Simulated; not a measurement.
**BeBr− (singlet): trial inputs and their diagnosis at distance Br1–Be2 = 2.327 Å**

3 inputs are run for BeBr− (singlet) as typed; the log has to tell whether the result can be used and what must change.

Program: an electronic-structure code, Gaussian basis. Level of theory: the settings change from run to run. These are calculated values, not measurements.

34 further runs of the same task are left out: 10 for a known fault of the program, 17 that didn't finish, 7 set aside as unsound or not needed.

## Step 1: The geometry

The geometry derives from a PBE0/def2-TZVPD stationary point (not a proven minimum). One bond is set to the value named and the two fragments are kept rigid. No spin-orbit coupling is included. The filled d shell of Br may be among the frozen orbitals whatever the setting's name suggests; the logs give the count.

2 atoms, charge -1, spin multiplicity 1.

Atoms are counted from 1 here; the program's logs count them from 0.

Bond lengths: Br1–Be2 2.327 Å.

## Step 2: Input 1

in.yaml reads:

```yaml
crystal:
  periodic: [false, false, false]
  atoms:
    - {symbol: Br, position_ang: [0.000000, 0.000000, 0.000000]}
    - {symbol: Be, position_ang: [0.000000, 0.000000, 2.327000]}
basis:
  gaussian: {orbitals: STO-3G, point_charges: [{charge: -0.50, position_ang: [4.192, 0.204, 0.064]}]}
total_charge: -1
correlation: {active_space: {ras: {orbitals: [5, 0, 3], electrons: 11, max_holes: 2, max_particles: 2}, fixed_orbitals: true}}
output: {forces: true}
```

Started as:

```bash
$ dft run in.yaml --threads 1 --pin off --events-out ev --progress --plain --max-ram 2393MiB
```

Log:

```text
Functional definition: HF
  name "HF"
  cite "Fock, Z. Phys. 61, 126 (1930) doi:10.1007/BF01340294"
  parent pbe
  exchange = exact_x
  correlation = 0
233 factors; integrals over basis functions are off by at most 5.3e-4 eV
mean field evaluation 1: about -69631.6213 eV, gradient 3.7e0 eV
mean field evaluation 2: about -69631.7589 eV, gradient 4.2e0 eV
mean field evaluation 4: about -69631.9018 eV, gradient 2.6e-1 eV
mean field evaluation 8: about -69631.9054 eV, gradient 2.7e-5 eV
a density is far from that of the atoms, so the factors are made again for it
240 factors; integrals over basis functions are off by at most 2.2e-5 eV
mean field evaluation 16: about -69631.9057 eV, gradient 1.3e-6 eV
mean field evaluation 32: about -69631.9057 eV, gradient 5.8e-7 eV
mean field -69631.90569331 eV, -2558.9253360281 hartree, gradient 9.5e-7 eV, S^2 0.000000; 1 other end points of the search recorded, 0 dependent functions left out
reference -69631.90569331 eV, -2558.9253360281 hartree; 20, 20 occupied and 3, 3 virtual orbitals, 240 factors
Error: 11 electrons in 8 orbitals form no window around the highest filled level of the reference
```

It took 0.94 s on 1 thread of Intel Xeon at 2.50GHz, shared host.

Diagnosis: The run stopped with an error. The electron count of the restricted space is wrong. Cure: count the correlated electrons again.

## Step 3: Input 2

in.yaml reads:

```yaml
crystal:
  periodic: [false, false, false]
  atoms:
    - {symbol: Br, position_ang: [0.000000, 0.000000, 0.000000]}
    - {symbol: Be, position_ang: [0.000000, 0.000000, 2.327000]}
basis:
  gaussian: {orbitals: cc-pVTZ-DK}
total_charge: -1
correlation: {active_space: {window: {electrons: 6, orbitals: 2}}}
scf: {lower_state_search: off}
```

Launched as before.

Log:

```text
Functional definition: HF
  name "HF"
  cite "Fock, Z. Phys. 61, 126 (1930) doi:10.1007/BF01340294"
  parent pbe
  exchange = exact_x
  correlation = 0
these checks for a lower state are left out or cut short: stability, starts, cluster_reference, orbital_swaps, neighbouring_geometries, increment
457 factors; integrals over basis functions are off by at most 7.0e-4 eV
mean field evaluation 1: about -71269.4925 eV, gradient 1.2e1 eV
mean field evaluation 2: about -71269.5599 eV, gradient 1.2e1 eV
mean field evaluation 4: about -71269.9627 eV, gradient 9.8e-1 eV
mean field evaluation 8: about -71269.9766 eV, gradient 1.3e-4 eV
mean field -71269.97658953 eV, -2619.1233311401 hartree, gradient 1.6e-6 eV, S^2 0.000000; 0 other end points of the search recorded, 0 dependent functions left out
reference -71269.97658953 eV, -2619.1233311401 hartree; 20, 20 occupied and 53, 53 virtual orbitals, 457 factors
Error: 6 electrons in 2 orbitals form no window around the highest filled level of the reference
```

It took 1.9 s on 1 thread of Intel Xeon at 2.50GHz, shared host.

What is wrong: The run stopped with an error. The active window can't be built from these electrons and orbitals. Fix: choose counts that fit the spin, the electrons and the basis.

## Step 4: Input 3

in.yaml reads:

```yaml
crystal:
  periodic: [false, false, false]
  atoms:
    - {symbol: Br, position_ang: [0.000000, 0.000000, 0.000000]}
    - {symbol: Be, position_ang: [0.000000, 0.000000, 2.327000]}
basis:
  gaussian: {orbitals: x2c-TZVPPall}
total_charge: -1
magnetization: {spin_polarized: false, initial_magnetization: 8}
correlation: {method: ccsd, electrons: outside_noble_gas}
accuracy: high
```

The command is unchanged.

Log:

```text
Functional definition: HF
  name "HF"
  cite "Fock, Z. Phys. 61, 126 (1930) doi:10.1007/BF01340294"
  parent pbe
  exchange = exact_x
  correlation = 0
881 factors; integrals over basis functions are off by at most 4.3e-9 eV
mean field evaluation 1: about -71228.6998 eV, gradient 4.6e1 eV
mean field evaluation 2: about -71228.7888 eV, gradient 4.5e1 eV
mean field evaluation 4: about -71244.4614 eV, gradient 6.3e0 eV
mean field evaluation 8: about -71245.1612 eV, gradient 4.3e-1 eV
mean field evaluation 16: about -71245.1682 eV, gradient 1.1e-6 eV
mean field evaluation 32: about -71238.5572 eV, gradient 9.4e0 eV
mean field evaluation 64: about -71242.4592 eV, gradient 5.3e-3 eV
mean field evaluation 96: about -71242.3619 eV, gradient 8.4e-2 eV
mean field evaluation 128: about -71242.4510 eV, gradient 1.3e-1 eV
mean field -71245.16818553 eV, -2618.2116391088 hartree, gradient 3.6e-8 eV, S^2 20.000000; 3 other end points of the search recorded, 0 dependent functions left out
mean field evaluation 160: about -71243.7086 eV, gradient 4.2e0 eV
determinant -71245.16818553 eV, -2618.2116391088 hartree, with singles and doubles -71249.13014784 eV, -2618.3572385383 hartree
determinant -71242.45924481 eV, -2618.1120873737 hartree, with singles and doubles -71246.19581177 eV, -2618.2494036767 hartree
15 core orbitals not correlated: weight in the atoms' cores, before any rotation towards them, 1.000 or more for the frozen orbitals, at most 0.000 for the correlated occupied ones
reference -71245.16818553 eV, -2618.2116391088 hartree; 9, 1 occupied and 43, 51 virtual orbitals, 881 factors
second order -3.40470909 eV of doubles, -0.00499005 eV of singles
cycle   1  -3.96206391 eV  change   -1.0e-4 eV  update   2.1e-4
cycle   2  -3.96210997 eV  change   -4.6e-5 eV  update   1.1e-4
cycle   3  -3.96210292 eV  change    7.1e-6 eV  update   3.4e-5
cycle   4  -3.96208495 eV  change    1.8e-5 eV  update   1.5e-5
cycle   5  -3.96209627 eV  change   -1.1e-5 eV  update   4.3e-6
cycle   6  -3.96209812 eV  change   -1.8e-6 eV  update   1.0e-6
cycle   7  -3.96209799 eV  change    1.2e-7 eV  update   4.3e-7
cycle   8  -3.96209766 eV  change    3.3e-7 eV  update   1.4e-7
cycle   9  -3.96209768 eV  change   -1.4e-8 eV  update   5.1e-8
cycle  10  -3.96209768 eV  change   -8.3e-9 eV  update   2.8e-8
cycle  11  -3.96209768 eV  change    4.1e-9 eV  update   1.5e-8
cycle  12  -3.96209769 eV  change   -7.2e-9 eV  update   7.4e-8
cycle  13  -3.96209767 eV  change    1.5e-8 eV  update   2.7e-8
cycle  14  -3.96209767 eV  change    1.3e-9 eV  update   7.1e-9
cycle  15  -3.96209767 eV  change    1.9e-9 eV  update   2.7e-9
cycle  16  -3.96209767 eV  change   4.5e-10 eV  update  9.1e-10
Total energy: -71249.13028320 eV, -2618.3572435125 hartree
Relativity: scalar
```

It took 32 s on 1 thread of Intel Xeon at 2.50GHz, shared host.

Diagnosis: The run converged, which proves nothing about the input. Far too many unpaired electrons are asked for. Its energy belongs to the state of multiplicity 9, not to the singlet that was meant. To mend it, set initial_magnetization to that of the wanted state.

## Step 5: Summary

```csv
input,level,ended,cause,time
1,CISD/STO-3G,stopped by an error,the electron count of the restricted space is wrong,0.94 s
2,"CASSCF(6,2)/cc-pVTZ-DK",stopped by an error,the active window can't be built from these electrons and orbitals,1.9 s
3,CCSD on ROHF/x2c-TZVPPall,converged,far too many unpaired electrons are asked for,32 s
```

2 stopped by an error, 1 converged. The input that converges on a wrong geometry or spin is the dangerous one: no error points at it, so geometry and ⟨S²⟩ have to be checked.
